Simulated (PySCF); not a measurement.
# C3H10Si: electronic structure in real space

For C3H10Si, the scripts below analyse its density (charges, bond critical points, surface potential), see where an electron leaves and enters and measure its response to a uniform field.

Program: PySCF 2.14.0. Level of theory: levels as typed in each script, gas phase, geometry from GFN2-xTB. These are calculated values, not measurements.

## Step 1: Where the work starts

SMILES `C[SiH](C)C`, 14 atoms, charge 0, spin multiplicity 1.

Bond lengths: C1–Si2 1.903 Å, C1–H5 1.086 Å, C1–H6 1.087 Å, C1–H7 1.086 Å, Si2–C3 1.903 Å, Si2–C4 1.903 Å, Si2–H8 1.475 Å, C3–H9 1.086 Å, C3–H10 1.087 Å, C3–H11 1.086 Å, C4–H12 1.087 Å, C4–H13 1.086 Å, C4–H14 1.086 Å. Angles: Si2–C1–H5 111.3°, Si2–C1–H6 111.5°, Si2–C1–H7 111.3°, H5–C1–H6 107.5°, H5–C1–H7 107.5°, H6–C1–H7 107.4°, C1–Si2–C3 109.5°, C1–Si2–C4 109.5°, C1–Si2–H8 109.4°, C3–Si2–C4 109.5°, C3–Si2–H8 109.4°, C4–Si2–H8 109.4°, Si2–C3–H9 111.3°, Si2–C3–H10 111.5°, Si2–C3–H11 111.3°, H9–C3–H10 107.4°, H9–C3–H11 107.5°, H10–C3–H11 107.5° and more.

Coordinates:

```xyz
14

C    -1.7164   -0.5252   -0.2334
Si   -0.0001   -0.0001    0.4001
C     1.3130   -1.2238   -0.2331
C     0.4033    1.7490   -0.2331
H    -1.9769   -1.5209    0.1128
H    -1.7548   -0.5357   -1.3192
H    -2.4894    0.1541    0.1130
H    -0.0006   -0.0003    1.8754
H     2.3055   -0.9517    0.1131
H     1.3432   -1.2501   -1.3190
H     1.1112   -2.2330    0.1130
H     0.4135    1.7877   -1.3189
H    -0.3286    2.4724    0.1132
H     1.3781    2.0788    0.1134
```

## Step 2: Density, bond paths and surface potential (B3LYP/def2-svpd)

The input, input.py:

```python
import numpy as np
from pyscf import gto, scf, dft
from pyscf.scf import atom_ks, atom_hf
from scipy.linalg import block_diag

def solve(mol, dm0=None, hcore=None):
    mf = (dft.UKS if mol.spin else dft.RKS)(mol, xc='b3lyp')
    mf.grids.level = 3
    mf = mf.density_fit(auxbasis='def2-universal-jkfit')
    mf.conv_tol, mf.max_cycle = 1e-8, 80
    if hcore is not None:
        mf.get_hcore = lambda *args: hcore
    mf.kernel(dm0)
    if not mf.converged:
        mf = mf.newton().run(mf.mo_coeff, mf.mo_occ, max_cycle=30)
    assert mf.converged, 'SCF not converged'
    return mf

mol = gto.M(atom='''
C     -1.71635    -0.52525    -0.23339
Si    -0.00009    -0.00006     0.40007
C      1.31304    -1.22383    -0.23315
C      0.40332     1.74900    -0.23307
H     -1.97690    -1.52086     0.11278
H     -1.75481    -0.53568    -1.31921
H     -2.48943     0.15406     0.11299
H     -0.00061    -0.00032     1.87535
H      2.30549    -0.95166     0.11310
H      1.34320    -1.25009    -1.31897
H      1.11122    -2.23299     0.11302
H      0.41354     1.78772    -1.31888
H     -0.32865     2.47239     0.11322
H      1.37814     2.07880     0.11335
''', basis='def2-svpd', charge=0, spin=0, verbose=4)
mf = solve(mol)
mf.analyze()
# spherically averaged free atoms, for the promolecule
atm = atom_ks.get_atm_nrks(mol, xc='b3lyp')
pro = block_diag(*[(atm[a[0]][2] * atm[a[0]][3]) @ atm[a[0]][2].T for a in mol._atom])
np.savez('result.npz', e=mf.e_tot, c=mf.mo_coeff, occ=mf.mo_occ, eps=mf.mo_energy, pro=pro, dip=mf.dip_moment(verbose=0), s2=mf.spin_square()[0])
```

Command:

```bash
$ OMP_NUM_THREADS=1 python input.py
```

## Step 4: Removing and adding an electron (B3LYP/def2-svpd)

input.py: that of step 2 with these lines changed.

```diff
@@ -35,3 +35,12 @@
 mf = solve(mol)
-mf.analyze()
+out = dict(e0=mf.e_tot, dm0=mf.make_rdm1(), c=mf.mo_coeff, occ=mf.mo_occ, eps=mf.mo_energy)
+for name, dq, spin in [('cation', 1, 1)]:
+    ion = mol.copy().set(charge=mol.charge + dq, spin=spin).build()
+    mi = solve(ion)
+    if spin and dq > 0 and mol.nao < 130:
+        c, _, stable, _ = mi.stability(return_status=True)
+        if not stable:
+            mi = solve(ion, mi.make_rdm1(c, mi.mo_occ))
+    print(name, 'vertical energy change / eV', (mi.e_tot - mf.e_tot) * 27.211386)
+    out.update({'e_' + name: mi.e_tot, 'dm_' + name: mi.make_rdm1(), 's2_' + name: mi.spin_square()[0], 'eps_' + name: mi.mo_energy, 'occ_' + name: mi.mo_occ})
 # spherically averaged free atoms, for the promolecule
@@ -39,2 +48,2 @@
 pro = block_diag(*[(atm[a[0]][2] * atm[a[0]][3]) @ atm[a[0]][2].T for a in mol._atom])
-np.savez('result.npz', e=mf.e_tot, c=mf.mo_coeff, occ=mf.mo_occ, eps=mf.mo_energy, pro=pro, dip=mf.dip_moment(verbose=0), s2=mf.spin_square()[0])
+np.savez('result.npz', pro=pro, **out)
```

## Step 5: Response to an electric field (B3LYP/def2-svpd)

The input, input.py:

```python
import numpy as np
from pyscf import gto, scf, dft
from pyscf.scf import atom_ks, atom_hf
from scipy.linalg import block_diag

def solve(mol, dm0=None, hcore=None):
    mf = (dft.UKS if mol.spin else dft.RKS)(mol, xc='b3lyp')
    mf.grids.level = 3
    mf = mf.density_fit(auxbasis='def2-universal-jkfit')
    mf.conv_tol, mf.max_cycle = 1e-8, 80
    if hcore is not None:
        mf.get_hcore = lambda *args: hcore
    mf.kernel(dm0)
    if not mf.converged:
        mf = mf.newton().run(mf.mo_coeff, mf.mo_occ, max_cycle=30)
    assert mf.converged, 'SCF not converged'
    return mf

mol = gto.M(atom='''
C     -1.71635    -0.52525    -0.23339
Si    -0.00009    -0.00006     0.40007
C      1.31304    -1.22383    -0.23315
C      0.40332     1.74900    -0.23307
H     -1.97690    -1.52086     0.11278
H     -1.75481    -0.53568    -1.31921
H     -2.48943     0.15406     0.11299
H     -0.00061    -0.00032     1.87535
H      2.30549    -0.95166     0.11310
H      1.34320    -1.25009    -1.31897
H      1.11122    -2.23299     0.11302
H      0.41354     1.78772    -1.31888
H     -0.32865     2.47239     0.11322
H      1.37814     2.07880     0.11335
''', basis='def2-svpd', charge=0, spin=0, verbose=4)
field = np.array([0.004, 0.0, 0.0])  # atomic units
mol.set_common_orig(mol.atom_charges() @ mol.atom_coords() / mol.atom_charges().sum())
mf = solve(mol)
out = dict(dm0=mf.make_rdm1(), d0=mf.dip_moment(unit='AU'), e0=mf.e_tot)
for name, sign in (('p', 1), ('m', -1)):
    h = mf.get_hcore() + sign * np.einsum('x,xij->ij', field, mol.intor('int1e_r'))
    mi = solve(mol, mf.make_rdm1(), h)
    out.update({'dm' + name: mi.make_rdm1(), 'd' + name: mi.dip_moment(unit='AU'), 'e' + name: mi.e_tot})
# spherically averaged free atoms, for the promolecule
atm = atom_ks.get_atm_nrks(mol, xc='b3lyp')
pro = block_diag(*[(atm[a[0]][2] * atm[a[0]][3]) @ atm[a[0]][2].T for a in mol._atom])
np.savez('result.npz', pro=pro, **out)
```

(Steps that only read results are left out.)

Before running it: what results should come out? Wanted: dipole moment; HOMO, LUMO; polarisability along the field.

As calculated:

| quantity | value |
| --- | --- |
| dipole moment (B3LYP/def2-svpd) | 0.43 D |
| HOMO, LUMO (B3LYP/def2-svpd) | -8.30, 0.39 eV |
| polarisability along the field (B3LYP/def2-svpd) | 68.8 bohr³ |

What this shows: At B3LYP/def2-svpd: The highest Hirshfeld charge is on Si2 (+0.40 e), the lowest on C1, C3 and C4 (−0.20 e). A measured dipole moment of C3H10Si is 0.525 D (NIST CCCBDB Release 22 (SRD 101), experimental dipoles); the calculated 0.43 D misses it by -0.10 D. The geometry is from GFN2-xTB, and vibration is left out. The geometry was not optimised at these levels.

**Sources of the measured values.**

From NIST CCCBDB Release 22 (SRD 101), experimental dipoles, for the gas of C3H10Si: dipole moment 0.525 D.

Run times: 3 timed runs behind this (inputs of 14 atoms) took 10 to 39 s of wall time each, on one thread of Intel Xeon 6975P-C (Granite Rapids). The hosts were shared with other jobs, which can slow a run.
